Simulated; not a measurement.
# TiAu: a two-dimensional strain map, part 2 of 3

Aim: for TiAu, map the energy over biaxial and axial strain.

DFT PBEsol, scalar-relativistic, plane waves, PAW.

## (10) At p = 0.080, q = 0.000

input.yaml

```yaml
crystal:
  lattice:
    - [3.51432, 0.0, 0.0]
    - [0.0, 3.51432, 0.0]
    - [0.0, 0.0, 3.254]
  atoms:
    - { symbol: Ti, position: [0.5, 0.5, 0.5] }
    - { symbol: Au, position: [0.0, 0.0, 0.0] }
basis:
  ecutwfc: 420
kpoints:
  mp_grid: { grid: [14, 14, 14] }
hamiltonian:
  xc: pbesol
scf:
  occupations: { method: gaussian, width: 0.15 }
output:
  forces: true
  stress: true
  eigenvalues: true
```

Command:

```bash
$ dft run input.yaml --threads 1 --pin off --max-ram 2560MiB --backend cpu --events-out ev --progress --plain --runs-dir out
```

The program printed, shortened:

```text
[...]
SCF converged after 6 iterations
Free energy (F): -15481.206935 eV
[...]
E sigma→0 (E₀):  -15481.183184 eV
Entropy (-TS):   -0.047500 eV (-23.750 meV/atom)
Fermi energy:    14.115526 eV
[...]
--- Forces (eV/Å), atoms counted from 1 ---
  atom   1  Ti     0.00000000     0.00000000     0.00000000
  atom   2  Au    -0.00000000    -0.00000000     0.00000000
[...]
--- Stress (GPa, compression-positive) ---
      -18.964291       0.000000       0.000000
        0.000000     -18.964291       0.000000
        0.000000       0.000000     -19.261282
  P = ⅓ Tr σ = -19.0633 GPa (-190.633 kbar)
--- Band table (eV; the first three rows and the last of 288) ---
  k-point 0: bands = ["-91.6696", "-43.3592", "-43.0189", "-43.0189", "-43.0031", "-19.6776", "-19.6776", "-19.5462", "6.4087", "8.8144", "8.8646", "10.0803", "10.3549", "10.3549", "14.1341", "14.4377", "15.6148", "15.7113", "15.7113", "19.5287"]
[...]
```

Run time: 16 s. Hardware: 1 thread of Arm Neoverse N1, shared host; peak memory 0.46 GiB.

## (11) At p = 0.080, q = 0.080

Edit input.yaml of step 10 so:

```diff
@@ -4,3 +4,3 @@
     - [0.0, 3.51432, 0.0]
-    - [0.0, 0.0, 3.254]
+    - [0.0, 0.0, 3.51432]
   atoms:
@@ -20 +20,5 @@
   eigenvalues: true
+  write_density: true
+  write_potential: true
+  elf: true
+  volumetric_format: npy
```

Command:

```bash
$ dft run input.yaml --threads 1 --pin off --max-ram 2560MiB --backend cpu --events-out ev --progress --plain --runs-dir out
```

The program printed, shortened:

```text
[...]
SCF converged after 6 iterations
Free energy (F): -15480.788584 eV
[...]
E sigma→0 (E₀):  -15480.760627 eV
Entropy (-TS):   -0.055914 eV (-27.957 meV/atom)
Fermi energy:    12.751106 eV
[...]
--- Forces (eV/Å), atoms counted from 1 ---
  atom   1  Ti     0.00000000    -0.00000000     0.00000000
  atom   2  Au    -0.00000000     0.00000000     0.00000000
[...]
--- Stress (GPa, compression-positive) ---
      -22.128376       0.000000      -0.000000
        0.000000     -22.128376       0.000000
        0.000000       0.000000     -22.128376
  P = ⅓ Tr σ = -22.1284 GPa (-221.284 kbar)
--- Band table (eV; the first three rows and the last of 120) ---
  k-point 0: bands = ["-92.8110", "-44.8484", "-44.1579", "-44.1579", "-44.1579", "-21.1247", "-21.1247", "-21.1247", "5.5105", "7.8903", "7.8903", "9.0878", "9.0878", "9.0878", "12.8989", "12.8989", "14.1118", "14.1118", "14.1118", "18.5461"]
[...]
```

It took 11 s on 1 thread of Arm Neoverse N1, shared host; peak memory 0.37 GiB.

Density in a lattice plane of the grid's cell (edges 3.51 and 3.51 Å, at 0.000 of the third edge), which holds Au.

Ten even steps from ' ' (0.09 e/Å³) to '@' (15.04 e/Å³):
```
%%%%**++--::                          ::--++**%%
****++==::..                          ..::==++**
====--::..                              ..::--==
::::....                                  ....::
....                                          ..
                                                
                                                
                                                
                                                
                                                
                                                
                                                
                                                
                                                
....                                          ..
::::....                                  ....::
====--::..                              ..::--==
****++==::..                          ..::==++**
%%%%**++--::                          ::--++**%%
@@@@##++--::..                      ..::--++##@@
```
Columns run along the first of these edges and rows up along the second, over one cell in 24 and 20 even steps from the bottom left corner. Atoms in the plane (fractional): Au at (0.00, 0.00).

ELF in the same plane.

Ten even steps from ' ' (0.19) to '@' (0.80):
```
@@%%##****++--::....          ....::--++****##%%
####****++==--::....          ....::--==++****##
****++++==--::........      ........::--==++++**
++++====--::::......................::::--====++
==----::::::..........................::::::----
::::::........::::..............::::........::::
..............::::..............::::............
      ......................................    
          ..............................        
          ..............................        
          ..............................        
      ......................................    
..............::::..............::::............
::::::........::::..............::::........::::
==----::::::..........................::::::----
++++====--::::......................::::--====++
****++++==--::........      ........::--==++++**
####****++==--::....          ....::--==++****##
@@%%##****++--::....          ....::--++****##%%
@@@@%%##**++==::....          ....::==++**##%%@@
```
Columns run along the first of these edges and rows up along the second, over one cell in 24 and 20 even steps from the bottom left corner. Atoms in the plane (fractional): Au at (0.00, 0.00).

Both are smooth fields of the valence electrons: close to the nuclei they are not physical.

## (12) p = -0.080, q = -0.040

Edit input.yaml of step 11 so:

```diff
@@ -2,5 +2,5 @@
   lattice:
-    - [3.51432, 0.0, 0.0]
-    - [0.0, 3.51432, 0.0]
-    - [0.0, 0.0, 3.51432]
+    - [2.99368, 0.0, 0.0]
+    - [0.0, 2.99368, 0.0]
+    - [0.0, 0.0, 3.12384]
   atoms:
@@ -20,5 +20 @@
   eigenvalues: true
-  write_density: true
-  write_potential: true
-  elf: true
-  volumetric_format: npy
```

Command:

```bash
$ dft run input.yaml --threads 1 --pin off --max-ram 2560MiB --backend cpu --events-out ev --progress --plain --runs-dir out
```

The program printed, shortened:

```text
[...]
SCF converged after 6 iterations
Free energy (F): -15481.112093 eV
[...]
E sigma→0 (E₀):  -15481.095783 eV
Entropy (-TS):   -0.032620 eV (-16.310 meV/atom)
Fermi energy:    22.162144 eV
[...]
--- Forces (eV/Å), atoms counted from 1 ---
  atom   1  Ti     0.00000000     0.00000000     0.00000000
  atom   2  Au    -0.00000000    -0.00000000     0.00000000
[...]
--- Stress (GPa, compression-positive) ---
       40.253475       0.000000       0.000000
        0.000000      40.253475       0.000000
        0.000000       0.000000      43.706843
  P = ⅓ Tr σ = 41.4046 GPa (414.046 kbar)
--- Band table (eV; the first three rows and the last of 288) ---
  k-point 0: bands = ["-84.8819", "-36.2534", "-36.2426", "-36.2426", "-34.6648", "-11.0169", "-10.9159", "-10.9159", "12.0069", "14.2745", "14.2982", "16.9548", "16.9548", "17.1970", "22.3971", "22.7059", "24.8016", "24.8016", "24.8330", "28.9976"]
[...]
```

It took 13 s on 1 thread of Arm Neoverse N1, shared host; peak memory 0.41 GiB.

## (13) Point p = -0.080, q = 0.040

Edit input.yaml of step 12 so:

```diff
@@ -4,3 +4,3 @@
     - [0.0, 2.99368, 0.0]
-    - [0.0, 0.0, 3.12384]
+    - [0.0, 0.0, 3.38416]
   atoms:
@@ -20 +20,5 @@
   eigenvalues: true
+  write_density: true
+  write_potential: true
+  elf: true
+  volumetric_format: npy
```

Command:

```bash
$ dft run input.yaml --threads 1 --pin off --max-ram 2560MiB --backend cpu --events-out ev --progress --plain --runs-dir out
```

The program printed, shortened:

```text
Warning: RAYON_NUM_THREADS=1 ignored (pool sized by the plan → 1); use --threads N
[...]
[... 4 set-up lines as earlier in the session ...]
[...]
Crystal: 2 atoms, lattice volume = 30.329 Å³
[...]
--- Stress (GPa, compression-positive) ---
       15.621020       0.000000       0.000000
        0.000000      15.621020       0.000000
        0.000000       0.000000      21.693235
  P = ⅓ Tr σ = 17.6451 GPa (176.451 kbar)
--- Band table (eV; the first three rows and the last of 288) ---
  k-point 0: bands = ["-86.6338", "-38.0073", "-37.9704", "-37.9704", "-36.8140", "-13.2321", "-13.0160", "-13.0160", "10.5093", "12.8852", "12.9401", "15.1835", "15.1835", "15.7430", "20.0637", "20.7389", "22.5274", "22.5274", "22.6269", "25.0853"]
[...]
```

Wall time 18 s (1 thread of Arm Neoverse N1, shared host); peak memory 0.42 GiB.

Density in a lattice plane of the grid's cell (edges 2.99 and 3.38 Å, at 0.000 of the third edge), which holds Au.

Ten even steps from ' ' (0.18 e/Å³) to '@' (15.09 e/Å³):
```
@@%%##++--::..                  ..::--++##%%
##**++==--..                      ..--==++**
====--::....                      ....::--==
::::::....                          ....::::
....                                      ..
                                            
                                            
                                            
                                            
                                            
                                            
                                            
                                            
                                            
....                                      ..
::::::....                          ....::::
====--::....                      ....::--==
##**++==--..                      ..--==++**
@@%%##++--::..                  ..::--++##%%
@@@@##**==::..                  ..::==**##@@
```
Columns run along the first of these edges and rows up along the second, over one cell in 22 and 20 even steps from the bottom left corner. Atoms in the plane (fractional): Au at (0.00, 0.00).

ELF in the same plane.

Values, 12 rows by 10 columns:
```
0.70 0.62 0.52 0.38 0.27 0.26 0.27 0.38 0.52 0.62
0.58 0.53 0.43 0.34 0.31 0.30 0.31 0.34 0.43 0.53
0.45 0.41 0.35 0.34 0.35 0.34 0.35 0.34 0.35 0.41
0.31 0.32 0.34 0.37 0.35 0.33 0.35 0.37 0.34 0.32
0.29 0.31 0.34 0.33 0.29 0.27 0.29 0.33 0.34 0.31
0.29 0.30 0.32 0.31 0.26 0.23 0.26 0.31 0.32 0.30
0.29 0.31 0.34 0.33 0.29 0.27 0.29 0.33 0.34 0.31
0.31 0.32 0.34 0.37 0.35 0.33 0.35 0.37 0.34 0.32
0.45 0.41 0.35 0.34 0.35 0.34 0.35 0.34 0.35 0.41
0.58 0.53 0.43 0.34 0.31 0.30 0.31 0.34 0.43 0.53
0.70 0.62 0.52 0.38 0.27 0.26 0.27 0.38 0.52 0.62
0.80 0.69 0.56 0.41 0.27 0.25 0.27 0.41 0.56 0.69
```
Columns run along the first of these edges and rows up along the second, over one cell in 10 and 12 even steps from the bottom left corner. Atoms in the plane (fractional): Au at (0.00, 0.00).

Both are smooth fields of the valence electrons: close to the nuclei they are not physical.

## (14) At p = -0.040, q = -0.080

Edit input.yaml of step 13 so:

```diff
@@ -2,5 +2,5 @@
   lattice:
-    - [2.99368, 0.0, 0.0]
-    - [0.0, 2.99368, 0.0]
-    - [0.0, 0.0, 3.38416]
+    - [3.12384, 0.0, 0.0]
+    - [0.0, 3.12384, 0.0]
+    - [0.0, 0.0, 2.99368]
   atoms:
@@ -20,5 +20 @@
   eigenvalues: true
-  write_density: true
-  write_potential: true
-  elf: true
-  volumetric_format: npy
```

Command:

```bash
$ dft run input.yaml --threads 1 --pin off --max-ram 2560MiB --backend cpu --events-out ev --progress --plain --runs-dir out
```

The program printed, shortened:

```text
[...]
SCF converged after 6 iterations
Free energy (F): -15481.373734 eV
[...]
E sigma→0 (E₀):  -15481.356804 eV
Entropy (-TS):   -0.033859 eV (-16.930 meV/atom)
Fermi energy:    21.058490 eV
[...]
--- Forces (eV/Å), atoms counted from 1 ---
  atom   1  Ti     0.00000000    -0.00000000    -0.00000000
  atom   2  Au     0.00000000     0.00000000     0.00000000
[...]
--- Stress (GPa, compression-positive) ---
       29.038130       0.000000       0.000000
        0.000000      29.038130      -0.000000
        0.000000      -0.000000      27.320740
  P = ⅓ Tr σ = 28.4657 GPa (284.657 kbar)
--- Band table (eV; the first three rows and the last of 288) ---
  k-point 0: bands = ["-85.8076", "-37.1702", "-37.1702", "-37.1604", "-35.8521", "-12.1725", "-12.1725", "-12.0658", "11.2121", "13.5517", "13.5777", "15.9490", "16.1975", "16.1975", "21.2737", "21.5800", "23.5295", "23.5694", "23.5694", "28.1006"]
[...]
```

Wall time 13 s (1 thread of Arm Neoverse N1, shared host); peak memory 0.41 GiB.

## (15) At p = -0.040, q = 0.000

Edit input.yaml of step 14 so:

```diff
@@ -4,3 +4,3 @@
     - [0.0, 3.12384, 0.0]
-    - [0.0, 0.0, 2.99368]
+    - [0.0, 0.0, 3.254]
   atoms:
```

Command:

```bash
$ dft run input.yaml --threads 1 --pin off --max-ram 2560MiB --backend cpu --events-out ev --progress --plain --runs-dir out
```

The program printed, shortened:

```text
[...]
SCF converged after 6 iterations
Free energy (F): -15481.656300 eV
[...]
E sigma→0 (E₀):  -15481.637355 eV
Entropy (-TS):   -0.037890 eV (-18.945 meV/atom)
Fermi energy:    19.033905 eV
[...]
--- Forces (eV/Å), atoms counted from 1 ---
  atom   1  Ti     0.00000000     0.00000000     0.00000000
  atom   2  Au    -0.00000000    -0.00000000     0.00000000
[...]
--- Stress (GPa, compression-positive) ---
        8.041831       0.000000       0.000000
        0.000000       8.041831       0.000000
        0.000000       0.000000       9.540530
  P = ⅓ Tr σ = 8.5414 GPa (85.414 kbar)
--- Band table (eV; the first three rows and the last of 288) ---
  k-point 0: bands = ["-87.5252", "-38.8830", "-38.8733", "-38.8733", "-38.0414", "-14.3786", "-14.2982", "-14.2982", "9.7717", "12.2058", "12.2238", "14.3427", "14.3427", "14.5328", "19.2354", "19.4659", "21.2327", "21.2327", "21.2703", "25.2926"]
[...]
```

Run time: 14 s. Hardware: 1 thread of Arm Neoverse N1, shared host; peak memory 0.42 GiB.

## (16) At p = -0.040, q = 0.080

Edit input.yaml of step 15 so:

```diff
@@ -4,3 +4,3 @@
     - [0.0, 3.12384, 0.0]
-    - [0.0, 0.0, 3.254]
+    - [0.0, 0.0, 3.51432]
   atoms:
@@ -20 +20,5 @@
   eigenvalues: true
+  write_density: true
+  write_potential: true
+  elf: true
+  volumetric_format: npy
```

Command:

```bash
$ dft run input.yaml --threads 1 --pin off --max-ram 2560MiB --backend cpu --events-out ev --progress --plain --runs-dir out
```

The program printed, shortened:

```text
Warning: RAYON_NUM_THREADS=1 ignored (pool sized by the plan → 1); use --threads N
[...]
[... 4 set-up lines as earlier in the session ...]
[...]
Crystal: 2 atoms, lattice volume = 34.294 Å³
[...]
--- Stress (GPa, compression-positive) ---
       -5.903271       0.000000       0.000000
        0.000000      -5.903271       0.000000
        0.000000       0.000000      -2.800479
  P = ⅓ Tr σ = -4.8690 GPa (-48.690 kbar)
--- Band table (eV; the first three rows and the last of 288) ---
  k-point 0: bands = ["-89.0113", "-40.3747", "-40.3438", "-40.3438", "-39.8886", "-16.2761", "-16.1064", "-16.1064", "8.5459", "10.9964", "11.0335", "12.8312", "12.8312", "13.2722", "17.2573", "17.7685", "19.2878", "19.2878", "19.3920", "21.9050"]
[...]
```

It took 20 s on 1 thread of Arm Neoverse N1, shared host; peak memory 0.42 GiB.

Density in a lattice plane of the grid's cell (edges 3.12 and 3.51 Å, at 0.000 of the third edge), which holds Au.

Ten even steps from ' ' (0.15 e/Å³) to '@' (15.08 e/Å³):
```
%%%%**++--::..                  ..::--++**%%
****++==::..                      ..::==++**
====--::..                          ..::--==
::::....                              ....::
..                                          
                                            
                                            
                                            
                                            
                                            
                                            
                                            
                                            
                                            
..                                          
::::....                              ....::
====--::..                          ..::--==
****++==::..                      ..::==++**
%%%%**++--::..                  ..::--++**%%
@@@@##++==::..                  ..::==++##@@
```
Columns run along the first of these edges and rows up along the second, over one cell in 22 and 20 even steps from the bottom left corner. Atoms in the plane (fractional): Au at (0.00, 0.00).

ELF in the same plane.

Ten even steps from '0' (0.23) to '9' (0.80):
```
9876543210000012345678
7765542110000011245567
6654432111000111234456
5443321111111111123344
3332211121111121112233
2111112222111222211111
1111122221111122221111
0011112111111111211110
0011111110000011111110
0001111100000001111100
0011111110000011111110
0011112111111111211110
1111122221111122221111
2111112222111222211111
3332211121111121112233
5443321111111111123344
6654432111000111234456
7765542110000011245567
9876543210000012345678
9987653210000012356789
```
Columns run along the first of these edges and rows up along the second, over one cell in 22 and 20 even steps from the bottom left corner. Atoms in the plane (fractional): Au at (0.00, 0.00).

Both are smooth fields of the valence electrons: close to the nuclei they are not physical.

(Part 2 of 3 ends here.)
